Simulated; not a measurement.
# Re in [Xe] 4f14 5d5 6s2: an all-electron calculation

Wanted: eigenvalues, radial structure and energy terms of neutral rhenium.

Program: a radial shooting solver on a logarithmic mesh, Libxc functionals. Level of theory: scalar-relativistic Kohn-Sham, exchange-only LDA, spin-polarised, spherical densities, finite nucleus; open shells are filled with parallel spins first. These are calculated values, not measurements, unless marked.

**1. Starting point**

- element: rhenium (Z = 75)
- charge: 0
- electrons: 75
- configuration: [Xe] 4f14 5d5 6s2
- nuclear rms radius: 5.3698 fm

The outer shells:

Re
```
[Xe] core
4f [↑↓][↑↓][↑↓][↑↓][↑↓][↑↓][↑↓]
5d [↑ ][↑ ][↑ ][↑ ][↑ ]
6s [↑↓]
```

**2. The run**

Settings of this run:

```text
Z 75
configuration [Xe] 4f14 5d5 6s2
relativity scalar-relativistic
functional lda,
spin polarised
nucleus finite rms 5.3698 fm
c 137.035999084
```

**Question.** What will this run give?

As calculated:

| quantity | value |
| --- | --- |
| total energy | -16672.2240 hartree |
| exchange-correlation share of it | 1.88 % |
| −T/E | 1.1047 |
| highest occupied level | 6s down, -3.802 eV |
| most extended occupied level | 6s down, <r> = 3.41 bohr |
| radius at density 0.001 e/bohr³ | 4.73 bohr |
| maxima of the radial density | 4 |
| ionisation energy, NIST | 7.834 (exp.) eV |

The radial density shows 4 maxima for 6 occupied principal shells; where shells overlap, one shows as a shoulder or not at all. Relativity lifts −T/E to 1.105. The top level binds by 3.802 eV, 49 % of the NIST ionisation energy of 7.834 eV; the potential of a semilocal functional falls off too fast, so its top eigenvalue is too shallow. Open shells are spherical and high-spin; term and fine-structure splittings are not resolved. Spin-orbit splitting is averaged out at the scalar-relativistic level.

**Sources of the measured values.**

NIST reports: ionisation energy of Re 7.83352 eV.

Timing: the run behind this took 0.29 s of wall time on one thread (processor not recorded).
